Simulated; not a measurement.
# TiSi2: a line through a two-coordinate scan, part 2 of 2

How does the energy of TiSi₂ (Cmcm, No. 63; 6 atoms in the cell) vary with volume per atom, at stretch along b over the lengths across it = 1.055?

DFT PBEsol, scalar-relativistic, plane waves, PAW. Earlier steps stand in the parts before.

### Step 11. Grid point (15.021 Å³, 1.055)

input.yaml reads:

```yaml
crystal:
  lattice:
    - [1.7722045917, -7.0959496709, 0.0]
    - [1.7722045917, 7.0959496709, 0.0]
    - [0.0, 0.0, 3.5834035273]
  atoms:
    - { symbol: Ti, position: [0.8975108623, 0.1024891377, 0.75] }
    - { symbol: Ti, position: [0.1024891377, 0.8975108623, 0.25] }
    - { symbol: Si, position: [0.5599809709, 0.4400190291, 0.75] }
    - { symbol: Si, position: [0.4400190291, 0.5599809709, 0.25] }
    - { symbol: Si, position: [0.2497198722, 0.7502801278, 0.75] }
    - { symbol: Si, position: [0.7502801278, 0.2497198722, 0.25] }
basis:
  ecutwfc: 520.0
kpoints:
  mp_grid: { grid: [14, 14, 12] }
hamiltonian:
  xc: pbesol
  pseudopotentials: { kind: paw, paw: { folder: soft_1 } }
scf:
  occupations: { method: gaussian, width: 0.15 }
output:
  forces: true
  stress: true
  eigenvalues: true
```

Launch:

```console
dft run input.yaml --threads 4 --pin off --max-ram 8192MiB --backend cpu --events-out ev --progress --plain --runs-dir out
```

Log, cut to the lines that bear on the results:

```text
[...]
SCF converged after 8 iterations
Free energy (F): -7437.550378 eV
[...]
E sigma→0 (E₀):  -7437.541381 eV
Entropy (-TS):   -0.017995 eV (-2.999 meV/atom)
Fermi energy:    11.983023 eV
[...]
--- Forces (eV/Å), atoms counted from 1 ---
  atom   1  Ti     0.00000000     0.51824436     0.00000000
  atom   2  Ti     0.00000000    -0.51824436     0.00000000
  atom   3  Si     0.00000000     0.41413184     0.00000000
  atom   4  Si     0.00000000    -0.41413184     0.00000000
  atom   5  Si     0.00000000    -0.02139508     0.00000000
  atom   6  Si     0.00000000     0.02139508     0.00000000
[...]
--- Stress (GPa, compression-positive) ---
       -5.512382       0.000000       0.000000
        0.000000     -13.582241       0.000000
        0.000000       0.000000      -6.559378
  P = ⅓ Tr σ = -8.5513 GPa (-85.513 kbar)
--- Band table (eV; the first three rows and the last of 399) ---
  k-point 0: bands = ["-44.7388", "-44.7327", "-21.1924", "-21.1343", "-21.1288", "-21.1253", "-21.1172", "-21.0995", "-0.7423", "1.2675", "3.5736", "8.8597", "9.1183", "9.3031", "9.3162", "9.5707", "9.8162", "9.9740", "10.2383", "12.4894", "12.5395", "12.7696", "12.8423", "13.2539", [...]
[...]
```

Wall time 46 s (4 threads of Arm Neoverse N1, shared host); peak memory 1.1 GiB.

That is 46 meV/atom from the zero.

### Step 12. Variant: ecutwfc 350 eV, scf.algorithm direct_min

input.yaml, as its differences from that of step 11:

```diff
@@ -13,3 +13,3 @@
 basis:
-  ecutwfc: 520.0
+  ecutwfc: "350 eV"
 kpoints:
@@ -21,5 +21,6 @@
   occupations: { method: gaussian, width: 0.15 }
+  algorithm: direct_min
 output:
   forces: true
+  eigenvalues: true
   stress: true
-  eigenvalues: true
```

Launch:

```console
dft run input.yaml --threads 4 --pin off --max-ram 8192MiB --backend cpu --events-out ev --progress --plain --runs-dir out
```

Log, cut to the lines that bear on the results:

```text
Warning: basis.ecutwfc = 350 eV is below the records' recommended 420 eV, and the density's cutoff is lower with it unless basis.ecutrho_ratio is high enough to keep the records' density cutoff: compare with a run at a higher cutoff
Warning: <dir> the record states the generating functional pbe (its physics header spells it `PBE`), which answers neither for hamiltonian.xc's functional nor for the pbesol family's — results may be inconsistent (PPs are generated against a specific XC)
[...]
Warning: RAYON_NUM_THREADS=4 ignored (pool sized by the plan → 4); use --threads N
[...]
[... 4 set-up lines as earlier in the session ...]
[...]
Crystal: 6 atoms, lattice volume = 90.126 Å³
Basis set: ecut = 350 eV, 1375 PW (Γ), FFT grids on a1+a2, a2, a3, exchange–correlation on 48×90×48 points (8 copies of the dense FFT grid, shifted against one another)
Bands: 26, of which v1, the nominal top of the filled ones, is band 20 counted from 1 (19 counted from 0)
[...]
the search or the solves at the SCF's close may have found levels that the self-consistency loop had missed (the run counts none). By its estimate they hold under 1e-12 electrons; where the run keeps them, the occupations were computed again with them
[...]
SCF converged after 8 iterations
Stability not checked: this state was not tested for a lower state beside it, because a direct minimisation reached the state, and no test of it is asked (direct_minimisation; see scf.lower_state_search)
Free energy (F): -7437.539539 eV
[...]
E sigma→0 (E₀):  -7437.530542 eV
Entropy (-TS):   -0.017994 eV (-2.999 meV/atom)
Fermi energy:    11.983435 eV
[...]
--- Forces (eV/Å), atoms counted from 1 ---
  atom   1  Ti     0.00000000     0.52003665     0.00000000
  atom   2  Ti     0.00000000    -0.52003665     0.00000000
  atom   3  Si     0.00000000     0.41377590     0.00000000
  atom   4  Si     0.00000000    -0.41377590     0.00000000
  atom   5  Si     0.00000000    -0.02134272     0.00000000
  atom   6  Si     0.00000000     0.02134272     0.00000000
[...]
--- Stress (GPa, compression-positive) ---
       -5.506803       0.000000       0.000000
        0.000000     -13.585611       0.000000
        0.000000       0.000000      -6.549675
  P = ⅓ Tr σ = -8.5474 GPa (-85.474 kbar)
--- Band table (eV; the first three rows and the last of 399) ---
[... band rows left out ...]
[...]
```

It took 98 s on 4 threads of Arm Neoverse N1, shared host; peak memory 1.7 GiB.

```csv
run,ending,energy change,pressure (GPa),gap (eV),force (eV/Å),cycles,time
step 11,converged,0,-8.6,0.00,0.52,8,46 s
variant,converged,+1.8 meV/atom,-8.5,0.00,0.52,8,98 s
```

Changing the cutoff and solver moves the energy by +1.8 meV/atom. The lower cutoff gives the higher energy: the smaller basis describes the state less well. The log warns that the cutoff is under what these potentials recommend, so the shift is basis error. Cost: 98 s against 46 s.

### Step 13. What came out

What follows sums up all 2 parts.

```
volume per atom (Å³)  step  energy (meV/atom)  slope (meV/atom per Å³)  pressure (GPa)  largest force on an atom (eV/Å)
              12.795     3                 79                     −105            16.8                             0.29
              13.166     6                 47                      −68            11.0                             0.34
              13.537     7                 27                      −37             5.9                             0.39
              13.908     8                 19                      −10             1.5                             0.43
              14.279     9                 20                       14            −2.3                             0.46
              14.650    10                 29                       35            −5.6                             0.49
              15.021    11                 46                       53            −8.6                             0.52
```

Energies count from the relaxed crystal. Slopes come from the forces (and the stress, where the cell changes), not from differences of energies.

```csv
run,outcome
"step 4, run with pseudopotentials.kind nc, spin_polarized true, spin_orbit true, folder left out (against step 3)",refused
"step 12, run with ecutwfc 350 eV, scf.algorithm direct_min (against step 11)",+1.8 meV/atom
```

Along the line the energy is lowest at 13.908 Å³, 19 meV/atom from the zero. A fit to energies and slopes at the lowest point and its two neighbours puts the minimum at 14.0490 Å³, with a curvature of about 65 meV/atom per (Å³)². V·d²E/dV² there is about 150 GPa, a bulk modulus under this line's constraint. The highest point computed, at 12.795 Å³, lies 60 meV/atom above the lowest. This is one cut through a surface in two coordinates; the map's lowest point lies off it.
